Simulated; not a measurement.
**WH4 (triplet): PBE, r2SCAN, PBE0, B3LYP, wB97M-V over vertical spin and charge gaps, def2-TZVPP**

Aim: run WH4 (triplet) with these functionals over vertical spin and charge gaps, and hold them against the top wave-function level at the same points.

Method: def2-TZVPP, all electrons in the functionals; program: unnamed code, Gaussian basis.

The runs, in order: PBE, r2SCAN, PBE0, B3LYP, wB97M-V, at charge 0, triplet; charge 0, singlet; charge 0, quintet; charge 1, doublet; charge 1, quartet.

8 further runs of the same task are left out: 2 for a known fault of the program, 6 set aside as unsound or not needed.

## (1) The geometry

The geometry is a PBE0/def2-TZVP stationary point (not a proven minimum). No spin-orbit coupling is included. Elements past krypton take def2 core potentials.

5 atoms, charge 0, spin multiplicity 3.

Atoms are counted from 1 here; the program's logs count them from 0.

Bond lengths: W1–H2 1.704 Å, W1–H3 1.704 Å, W1–H4 1.704 Å, W1–H5 1.704 Å. Angles: H2–W1–H3 109.5°, H2–W1–H4 109.5°, H2–W1–H5 109.5°, H3–W1–H4 109.5°, H3–W1–H5 109.5°, H4–W1–H5 109.5°.

As a file:

```tsv
atom	x (Å)	y (Å)	z (Å)
W1	0.00000	0.00000	0.00000
H2	0.98270	0.98530	0.98370
H3	-0.98610	-0.98150	0.98410
H4	-0.98170	0.98250	-0.98750
H5	0.98510	-0.98630	-0.98030
```

No dispersion term is added; wB97M-V holds VV10 nonlocal correlation. B3LYP takes the VWN-RPA correlation.

The geometry shown and the zero of energy belong to the point charge 0, triplet. The yardstick, UCCSD(T), and other wave-function levels (R restricted, U unrestricted, valence and pair active spaces) come from earlier runs.

## (2) PBE, charge 0, triplet

in.yaml

```yaml
crystal:
  periodic: [false, false, false]
  atoms:
    - {symbol: W, position_ang: [0.000000, 0.000000, 0.000000]}
    - {symbol: H, position_ang: [0.982703, 0.985302, 0.983701]}
    - {symbol: H, position_ang: [-0.986103, -0.981502, 0.984097]}
    - {symbol: H, position_ang: [-0.981699, 0.982499, -0.987499]}
    - {symbol: H, position_ang: [0.985099, -0.986299, -0.980299]}
basis:
  gaussian: {orbitals: def2-TZVPP}
magnetization: {spin_polarized: true, initial_magnetization: 2}
hamiltonian: {xc: {name: PBE}}
output: {orbitals: {seedname: orbitals}}
```

Command:

```bash
$ dft run in.yaml --threads 2 --pin off --events-out ev --progress --plain --max-ram 24576MiB --backend cuda --devices 0, --max-vram 18GiB
```

Output:

```text
Functional definition: PBE
  name "PBE"
  cite "Perdew, Burke & Ernzerhof, Phys. Rev. Lett. 77, 3865 (1996) doi:10.1103/PhysRevLett.77.3865"
  parent pbe
  parameter kappa = 0.804
  parameter beta = 0.06672455060314922
  exchange = pbe_x(kappa = kappa, mu = beta*pi^2/3)
  correlation = pbe_c(beta = beta)
571 factors; their error is unknown
mean field evaluation 1: about -1887.5432 eV, gradient 1.2e1 eV
mean field evaluation 2: about -1887.6595 eV, gradient 1.2e1 eV
mean field evaluation 4: about -1888.5761 eV, gradient 3.1e-1 eV
mean field evaluation 8: about -1888.5730 eV, gradient 1.3e-1 eV
mean field -1888.57307861 eV, -69.4037805180 hartree, gradient 3.5e-5 eV, S^2 2.016726; 0 other end points of the search recorded, 0 dependent functions left out
reference -1888.57311628 eV, -69.4037819025 hartree; 10, 8 occupied and 102, 104 virtual orbitals, 571 factors
Total energy: -1888.57311628 eV, -69.4037819025 hartree
```

Wall time 3.7 s (1 × H100 (card shared with other runs) with 2 threads of AMD EPYC 7R13, shared host); peak host memory 0.78 GiB.

From the report: ⟨S²⟩ of the determinant 2.017 (pure triplet: 2.00).

## (3) PBE, charge 0, singlet

Edit in.yaml of step 2 so:

```diff
@@ -10,3 +10,3 @@
   gaussian: {orbitals: def2-TZVPP}
-magnetization: {spin_polarized: true, initial_magnetization: 2}
+magnetization: {spin_polarized: true, initial_magnetization: 0}
 hamiltonian: {xc: {name: PBE}}
```

Launched as before.

Output, shortened:

```text
Functional definition: PBE
  name "PBE"
  cite "Perdew, Burke & Ernzerhof, Phys. Rev. Lett. 77, 3865 (1996) doi:10.1103/PhysRevLett.77.3865"
  parent pbe
[...]
571 factors; their error is unknown
[...]
mean field -1888.14915212 eV, -69.3882015070 hartree, gradient 3.2e-6 eV, S^2 1.000769; 13 other end points of the search recorded, 0 dependent functions left out
reference -1888.14918972 eV, -69.3882028886 hartree; 9, 9 occupied and 103, 103 virtual orbitals, 571 factors
Total energy: -1888.14918972 eV, -69.3882028886 hartree
```

It took 29 s on 1 × H100 (card shared with other runs) with 2 threads of AMD EPYC 7R13, shared host; peak host memory 0.79 GiB.

From the report: ⟨S²⟩ of the determinant 1.001 (pure singlet: 0.00). The determinant is far from a pure spin state, so its energy mixes those of several spin states (harmless only where they are near-degenerate, as at dissociation).

From charge 0, triplet: +40.9 kJ/mol.

## (4) PBE, charge 0, quintet

Edit in.yaml of step 3 so:

```diff
@@ -10,3 +10,3 @@
   gaussian: {orbitals: def2-TZVPP}
-magnetization: {spin_polarized: true, initial_magnetization: 0}
+magnetization: {spin_polarized: true, initial_magnetization: 4}
 hamiltonian: {xc: {name: PBE}}
```

Same command.

Output, shortened:

```text
Functional definition: PBE
  name "PBE"
  cite "Perdew, Burke & Ernzerhof, Phys. Rev. Lett. 77, 3865 (1996) doi:10.1103/PhysRevLett.77.3865"
  parent pbe
[...]
571 factors; their error is unknown
[...]
mean field -1884.04484987 eV, -69.2373711813 hartree, gradient 1.5e-6 eV, S^2 6.004697; 12 other end points of the search recorded, 0 dependent functions left out
reference -1884.04488901 eV, -69.2373726195 hartree; 11, 7 occupied and 101, 105 virtual orbitals, 571 factors
Total energy: -1884.04488901 eV, -69.2373726195 hartree
```

Wall time 66 s (1 × H100 (card shared with other runs) with 2 threads of AMD EPYC 7R13, shared host); peak host memory 0.78 GiB.

From the report: ⟨S²⟩ of the determinant 6.005 (pure quintet: 6.00).

From charge 0, triplet: +436.9 kJ/mol.

## (5) PBE, charge 1, doublet

Edit in.yaml of step 4 so:

```diff
@@ -10,3 +10,4 @@
   gaussian: {orbitals: def2-TZVPP}
-magnetization: {spin_polarized: true, initial_magnetization: 4}
+total_charge: 1
+magnetization: {spin_polarized: true, initial_magnetization: 1}
 hamiltonian: {xc: {name: PBE}}
```

Same command.

Output, shortened:

```text
Functional definition: PBE
  name "PBE"
  cite "Perdew, Burke & Ernzerhof, Phys. Rev. Lett. 77, 3865 (1996) doi:10.1103/PhysRevLett.77.3865"
  parent pbe
[...]
571 factors; their error is unknown
[...]
mean field -1879.76315732 eV, -69.0800218821 hartree, gradient 3.9e-6 eV, S^2 0.760560; 4 other end points of the search recorded, 0 dependent functions left out
reference -1879.76319474 eV, -69.0800232575 hartree; 9, 8 occupied and 103, 104 virtual orbitals, 571 factors
Total energy: -1879.76319474 eV, -69.0800232575 hartree
```

It took 15 s on 1 × H100 (card shared with other runs) with 2 threads of AMD EPYC 7R13, shared host; peak host memory 0.78 GiB.

From the report: ⟨S²⟩ of the determinant 0.761 (pure doublet: 0.75).

From charge 0, triplet: +850.0 kJ/mol.

## (6) PBE, charge 1, quartet

Edit in.yaml of step 5 so:

```diff
@@ -11,3 +11,3 @@
 total_charge: 1
-magnetization: {spin_polarized: true, initial_magnetization: 1}
+magnetization: {spin_polarized: true, initial_magnetization: 3}
 hamiltonian: {xc: {name: PBE}}
```

Launched as before.

Output, shortened:

```text
Functional definition: PBE
  name "PBE"
  cite "Perdew, Burke & Ernzerhof, Phys. Rev. Lett. 77, 3865 (1996) doi:10.1103/PhysRevLett.77.3865"
  parent pbe
[...]
571 factors; their error is unknown
[...]
mean field -1877.45530936 eV, -68.9952100341 hartree, gradient 2.8e-6 eV, S^2 3.753265; 8 other end points of the search recorded, 0 dependent functions left out
reference -1877.45534652 eV, -68.9952113997 hartree; 10, 7 occupied and 102, 105 virtual orbitals, 571 factors
Total energy: -1877.45534652 eV, -68.9952113997 hartree
```

It took 34 s on 1 × H100 (card shared with other runs) with 2 threads of AMD EPYC 7R13, shared host; peak host memory 0.79 GiB.

From the report: ⟨S²⟩ of the determinant 3.753 (pure quartet: 3.75).

From charge 0, triplet: +1072.7 kJ/mol.

## (7) r2SCAN, charge 0, triplet

Edit in.yaml of step 6 so:

```diff
@@ -10,5 +10,3 @@
   gaussian: {orbitals: def2-TZVPP}
-total_charge: 1
-magnetization: {spin_polarized: true, initial_magnetization: 3}
-hamiltonian: {xc: {name: PBE}}
-output: {orbitals: {seedname: orbitals}}
+magnetization: {spin_polarized: true, initial_magnetization: 2}
+hamiltonian: {xc: {name: r2SCAN}}
```

The command is unchanged.

Output, shortened:

```text
Functional definition: r2SCAN
  name "r2SCAN"
  cite "Furness, Kaplan, Ning, Perdew & Sun, J. Phys. Chem. Lett. 11, 8208 (2020) doi:10.1021/acs.jpclett.0c02405"
  cite "Furness, Kaplan, Ning, Perdew & Sun, J. Phys. Chem. Lett. 11, 9248 (2020) doi:10.1021/acs.jpclett.0c03077"
  parent r2scan
[...]
571 factors; their error is unknown
[...]
mean field -1888.83413571 eV, -69.4133741896 hartree, gradient 1.9e-5 eV, S^2 2.020967; 0 other end points of the search recorded, 0 dependent functions left out
reference -1888.83414906 eV, -69.4133746802 hartree; 10, 8 occupied and 102, 104 virtual orbitals, 571 factors
Total energy: -1888.83414906 eV, -69.4133746802 hartree
```

Wall time 3.2 s (1 × H100 (card shared with other runs) with 2 threads of AMD EPYC 7R13, shared host); peak host memory 0.81 GiB.

From the report: ⟨S²⟩ of the determinant 2.021 (pure triplet: 2.00).

## (8) r2SCAN, charge 0, singlet

Edit in.yaml of step 7 so:

```diff
@@ -10,3 +10,4 @@
   gaussian: {orbitals: def2-TZVPP}
-magnetization: {spin_polarized: true, initial_magnetization: 2}
+magnetization: {spin_polarized: true, initial_magnetization: 0}
 hamiltonian: {xc: {name: r2SCAN}}
+output: {forces: true}
```

The command is unchanged.

Output:

```text
Functional definition: r2SCAN
  name "r2SCAN"
  cite "Furness, Kaplan, Ning, Perdew & Sun, J. Phys. Chem. Lett. 11, 8208 (2020) doi:10.1021/acs.jpclett.0c02405"
  cite "Furness, Kaplan, Ning, Perdew & Sun, J. Phys. Chem. Lett. 11, 9248 (2020) doi:10.1021/acs.jpclett.0c03077"
  parent r2scan
  parameter k0 = 0.174
  parameter k1 = 0.065
  parameter a1 = 4.9479
  exchange = r2scan_x(k0 = k0, k1 = k1, a1 = a1)
  correlation = r2scan_c
571 factors; their error is unknown
mean field evaluation 1: about -1886.2484 eV, gradient 1.1e1 eV
mean field evaluation 2: about -1885.5346 eV, gradient 1.7e1 eV
mean field evaluation 4: about -1886.6740 eV, gradient 8.8e0 eV
mean field evaluation 8: about -1886.9307 eV, gradient 6.3e0 eV
mean field evaluation 16: about -1888.2881 eV, gradient 5.3e-2 eV
mean field evaluation 32: about -1887.0736 eV, gradient 6.4e-1 eV
mean field evaluation 64: about -1886.2205 eV, gradient 9.5e-2 eV
mean field evaluation 96: about -1887.1275 eV, gradient 1.9e-5 eV
mean field evaluation 128: about -1887.0901 eV, gradient 6.0e-1 eV
mean field -1888.28813708 eV, -69.3933091102 hartree, gradient 1.2e-6 eV, S^2 1.005319; 11 other end points of the search recorded, 0 dependent functions left out
the calculation of the forces begins
reference -1888.28815043 eV, -69.3933096006 hartree; 9, 9 occupied and 103, 103 virtual orbitals, 571 factors
WARN: the results are in doubt because the forces break the atoms' symmetry
Total energy: -1888.28815043 eV, -69.3933096006 hartree
Atom 0 at     0.000000     0.000000     0.000000 Å, force    -0.000000     0.000000     0.000004 eV/Å
Atom 1 at     0.982703     0.985302     0.983701 Å, force     0.132028    -0.093531    -0.092883 eV/Å
Atom 2 at    -0.986103    -0.981502     0.984097 Å, force    -0.131705     0.093170    -0.093699 eV/Å
Atom 3 at    -0.981699     0.982499    -0.987499 Å, force    -0.132125    -0.093034     0.093241 eV/Å
Atom 4 at     0.985099    -0.986299    -0.980299 Å, force     0.131803     0.093395     0.093337 eV/Å
Dipole moment:     0.000000    -0.000000    -0.000000 e Å
In doubt: the forces break the atoms' symmetry
```

Wall time 33 s (1 × H100 (card shared with other runs) with 2 threads of AMD EPYC 7R13, shared host); peak host memory 0.83 GiB.

From the report: ⟨S²⟩ of the determinant 1.005 (pure singlet: 0.00). The determinant is far from a pure spin state, so its energy mixes those of several spin states (harmless only where they are near-degenerate, as at dissociation). Mind the lines of doubt at the end of the log.

From charge 0, triplet: +52.7 kJ/mol.

## (9) r2SCAN, charge 0, quintet

Edit in.yaml of step 8 so:

```diff
@@ -10,3 +10,3 @@
   gaussian: {orbitals: def2-TZVPP}
-magnetization: {spin_polarized: true, initial_magnetization: 0}
+magnetization: {spin_polarized: true, initial_magnetization: 4}
 hamiltonian: {xc: {name: r2SCAN}}
```

Launched as before.

Output:

```text
Functional definition: r2SCAN
  name "r2SCAN"
  cite "Furness, Kaplan, Ning, Perdew & Sun, J. Phys. Chem. Lett. 11, 8208 (2020) doi:10.1021/acs.jpclett.0c02405"
  cite "Furness, Kaplan, Ning, Perdew & Sun, J. Phys. Chem. Lett. 11, 9248 (2020) doi:10.1021/acs.jpclett.0c03077"
  parent r2scan
  parameter k0 = 0.174
  parameter k1 = 0.065
  parameter a1 = 4.9479
  exchange = r2scan_x(k0 = k0, k1 = k1, a1 = a1)
  correlation = r2scan_c
571 factors; their error is unknown
mean field evaluation 1: about -1882.5476 eV, gradient 1.3e1 eV
mean field evaluation 2: about -1878.4375 eV, gradient 2.9e1 eV
mean field evaluation 4: about -1882.6860 eV, gradient 1.2e1 eV
mean field evaluation 8: about -1884.0755 eV, gradient 1.7e0 eV
mean field evaluation 16: about -1884.0521 eV, gradient 3.2e0 eV
mean field evaluation 32: about -1884.1339 eV, gradient 1.4e-4 eV
mean field evaluation 64: about -1884.0985 eV, gradient 1.9e-6 eV
mean field evaluation 96: about -1881.8549 eV, gradient 1.5e1 eV
mean field evaluation 128: about -1884.1002 eV, gradient 1.3e0 eV
mean field evaluation 160: about -1884.0545 eV, gradient 4.3e-1 eV
mean field evaluation 192: about -1883.8827 eV, gradient 3.2e-1 eV
mean field evaluation 224: about -1884.1312 eV, gradient 6.3e-2 eV
mean field evaluation 256: about -1884.1317 eV, gradient 6.4e-2 eV
mean field evaluation 288: about -1884.1231 eV, gradient 4.3e-2 eV
mean field -1884.13393181 eV, -69.2406448823 hartree, gradient 2.2e-8 eV, S^2 6.009088; 18 other end points of the search recorded, 0 dependent functions left out
the calculation of the forces begins
reference -1884.13394606 eV, -69.2406454059 hartree; 11, 7 occupied and 101, 105 virtual orbitals, 571 factors
WARN: the results are in doubt because the forces break the atoms' symmetry
Total energy: -1884.13394606 eV, -69.2406454059 hartree
Atom 0 at     0.000000     0.000000     0.000000 Å, force     0.584995     0.335744    -0.583482 eV/Å
Atom 1 at     0.982703     0.985302     0.983701 Å, force     0.501511     1.199759    -0.155338 eV/Å
Atom 2 at    -0.986103    -0.981502     0.984097 Å, force    -1.184457    -2.312386     1.183604 eV/Å
Atom 3 at    -0.981699     0.982499    -0.987499 Å, force     0.155385     1.199190    -0.502614 eV/Å
Atom 4 at     0.985099    -0.986299    -0.980299 Å, force    -0.057434    -0.422307     0.057829 eV/Å
Dipole moment:    -0.188449    -0.082313     0.187931 e Å
In doubt: the forces break the atoms' symmetry
```

Wall time 82 s (1 × H100 (card shared with other runs) with 2 threads of AMD EPYC 7R13, shared host); peak host memory 0.82 GiB.

From the report: ⟨S²⟩ of the determinant 6.009 (pure quintet: 6.00). Mind the lines of doubt at the end of the log.

From charge 0, triplet: +453.5 kJ/mol.

## (10) r2SCAN, charge 1, doublet

Edit in.yaml of step 9 so:

```diff
@@ -10,3 +10,4 @@
   gaussian: {orbitals: def2-TZVPP}
-magnetization: {spin_polarized: true, initial_magnetization: 4}
+total_charge: 1
+magnetization: {spin_polarized: true, initial_magnetization: 1}
 hamiltonian: {xc: {name: r2SCAN}}
```

Launched as before.

Output:

```text
Functional definition: r2SCAN
  name "r2SCAN"
  cite "Furness, Kaplan, Ning, Perdew & Sun, J. Phys. Chem. Lett. 11, 8208 (2020) doi:10.1021/acs.jpclett.0c02405"
  cite "Furness, Kaplan, Ning, Perdew & Sun, J. Phys. Chem. Lett. 11, 9248 (2020) doi:10.1021/acs.jpclett.0c03077"
  parent r2scan
  parameter k0 = 0.174
  parameter k1 = 0.065
  parameter a1 = 4.9479
  exchange = r2scan_x(k0 = k0, k1 = k1, a1 = a1)
  correlation = r2scan_c
571 factors; their error is unknown
mean field evaluation 1: about -1878.1741 eV, gradient 1.8e1 eV
mean field evaluation 2: about -1875.1902 eV, gradient 2.8e1 eV
mean field evaluation 4: about -1879.7918 eV, gradient 3.5e-1 eV
mean field evaluation 8: about -1879.7878 eV, gradient 1.7e-1 eV
mean field evaluation 16: about -1879.7880 eV, gradient 1.9e-4 eV
mean field evaluation 32: about -1879.7734 eV, gradient 1.3e0 eV
mean field evaluation 64: about -1879.8020 eV, gradient 7.3e-1 eV
mean field -1879.81529848 eV, -69.0819380347 hartree, gradient 5.9e-6 eV, S^2 0.767339; 6 other end points of the search recorded, 0 dependent functions left out
the calculation of the forces begins
reference -1879.81531096 eV, -69.0819384933 hartree; 9, 8 occupied and 103, 104 virtual orbitals, 571 factors
WARN: the results are in doubt because the forces break the atoms' symmetry
Total energy: -1879.81531096 eV, -69.0819384933 hartree
Atom 0 at     0.000000     0.000000     0.000000 Å, force    -0.000000     0.000000     0.000004 eV/Å
Atom 1 at     0.982703     0.985302     0.983701 Å, force    -0.239161    -0.185205    -0.239536 eV/Å
Atom 2 at    -0.986103    -0.981502     0.984097 Å, force     0.239988     0.184280    -0.239421 eV/Å
Atom 3 at    -0.981699     0.982499    -0.987499 Å, force     0.238970    -0.184521     0.240247 eV/Å
Atom 4 at     0.985099    -0.986299    -0.980299 Å, force    -0.239798     0.185446     0.238706 eV/Å
Dipole moment:    -0.000000     0.000000     0.000000 e Å
In doubt: the forces break the atoms' symmetry
```

Run time: 18 s. Hardware: 1 × H100 (card shared with other runs) with 2 threads of AMD EPYC 7R13, shared host; peak host memory 0.81 GiB.

From the report: ⟨S²⟩ of the determinant 0.767 (pure doublet: 0.75). Mind the lines of doubt at the end of the log.

From charge 0, triplet: +870.2 kJ/mol.

## (11) r2SCAN, charge 1, quartet

Edit in.yaml of step 10 so:

```diff
@@ -11,3 +11,3 @@
 total_charge: 1
-magnetization: {spin_polarized: true, initial_magnetization: 1}
+magnetization: {spin_polarized: true, initial_magnetization: 3}
 hamiltonian: {xc: {name: r2SCAN}}
```

The command is unchanged.

Output:

```text
Functional definition: r2SCAN
  name "r2SCAN"
  cite "Furness, Kaplan, Ning, Perdew & Sun, J. Phys. Chem. Lett. 11, 8208 (2020) doi:10.1021/acs.jpclett.0c02405"
  cite "Furness, Kaplan, Ning, Perdew & Sun, J. Phys. Chem. Lett. 11, 9248 (2020) doi:10.1021/acs.jpclett.0c03077"
  parent r2scan
  parameter k0 = 0.174
  parameter k1 = 0.065
  parameter a1 = 4.9479
  exchange = r2scan_x(k0 = k0, k1 = k1, a1 = a1)
  correlation = r2scan_c
571 factors; their error is unknown
mean field evaluation 1: about -1874.2212 eV, gradient 2.4e1 eV
mean field evaluation 2: about -1867.1015 eV, gradient 4.1e1 eV
mean field evaluation 4: about -1875.8303 eV, gradient 1.5e1 eV
mean field evaluation 8: about -1876.6372 eV, gradient 9.5e0 eV
mean field evaluation 16: about -1877.5035 eV, gradient 4.6e-4 eV
mean field evaluation 32: about -1877.3889 eV, gradient 1.7e-1 eV
mean field evaluation 64: about -1877.5035 eV, gradient 1.3e-4 eV
mean field evaluation 96: about -1877.0326 eV, gradient 7.8e0 eV
mean field evaluation 128: about -1877.4115 eV, gradient 1.2e0 eV
mean field -1877.50352736 eV, -68.9969820128 hartree, gradient 5.2e-6 eV, S^2 3.754880; 7 other end points of the search recorded, 0 dependent functions left out
the calculation of the forces begins
reference -1877.50353994 eV, -68.9969824752 hartree; 10, 7 occupied and 102, 105 virtual orbitals, 571 factors
WARN: the results are in doubt because the forces break the atoms' symmetry
Total energy: -1877.50353994 eV, -68.9969824752 hartree
Atom 0 at     0.000000     0.000000     0.000000 Å, force    -0.000000     0.000000     0.000002 eV/Å
Atom 1 at     0.982703     0.985302     0.983701 Å, force     0.087039     0.722904     0.085575 eV/Å
Atom 2 at    -0.986103    -0.981502     0.984097 Å, force    -0.087339    -0.722569     0.088065 eV/Å
Atom 3 at    -0.981699     0.982499    -0.987499 Å, force    -0.086302     0.722657    -0.088366 eV/Å
Atom 4 at     0.985099    -0.986299    -0.980299 Å, force     0.086602    -0.722993    -0.085276 eV/Å
Dipole moment:    -0.000000     0.000000     0.000000 e Å
In doubt: the forces break the atoms' symmetry
```

It took 35 s on 1 × H100 (card shared with other runs) with 2 threads of AMD EPYC 7R13, shared host; peak host memory 0.81 GiB.

From the report: ⟨S²⟩ of the determinant 3.755 (pure quartet: 3.75). The program marks this result as in doubt; its last lines say why.

From charge 0, triplet: +1093.2 kJ/mol.

## (12) PBE0, charge 0, triplet

Edit in.yaml of step 11 so:

```diff
@@ -10,5 +10,4 @@
   gaussian: {orbitals: def2-TZVPP}
-total_charge: 1
-magnetization: {spin_polarized: true, initial_magnetization: 3}
-hamiltonian: {xc: {name: r2SCAN}}
-output: {forces: true}
+magnetization: {spin_polarized: true, initial_magnetization: 2}
+hamiltonian: {xc: {name: PBE0}}
+output: {orbitals: {seedname: orbitals}}
```

The command is unchanged.

Output, shortened:

```text
Functional definition: PBE0
  name "PBE0"
  cite "Adamo & Barone, J. Chem. Phys. 110, 6158 (1999) doi:10.1063/1.478522"
  cite "Perdew, Burke & Ernzerhof, Phys. Rev. Lett. 77, 3865 (1996) doi:10.1103/PhysRevLett.77.3865"
  parent pbe
[...]
636 factors; their error is unknown
[...]
mean field -1887.38442376 eV, -69.3600982582 hartree, gradient 1.8e-5 eV, S^2 2.020268; 0 other end points of the search recorded, 0 dependent functions left out
reference -1887.38445107 eV, -69.3600992618 hartree; 10, 8 occupied and 102, 104 virtual orbitals, 636 factors
Total energy: -1887.38445107 eV, -69.3600992618 hartree
```

Run time: 4.5 s. Hardware: 1 × H100 (card shared with other runs) with 2 threads of AMD EPYC 7R13, shared host; peak host memory 0.79 GiB.

From the report: ⟨S²⟩ of the determinant 2.020 (pure triplet: 2.00).

(Part 1 of 3 ends here.)
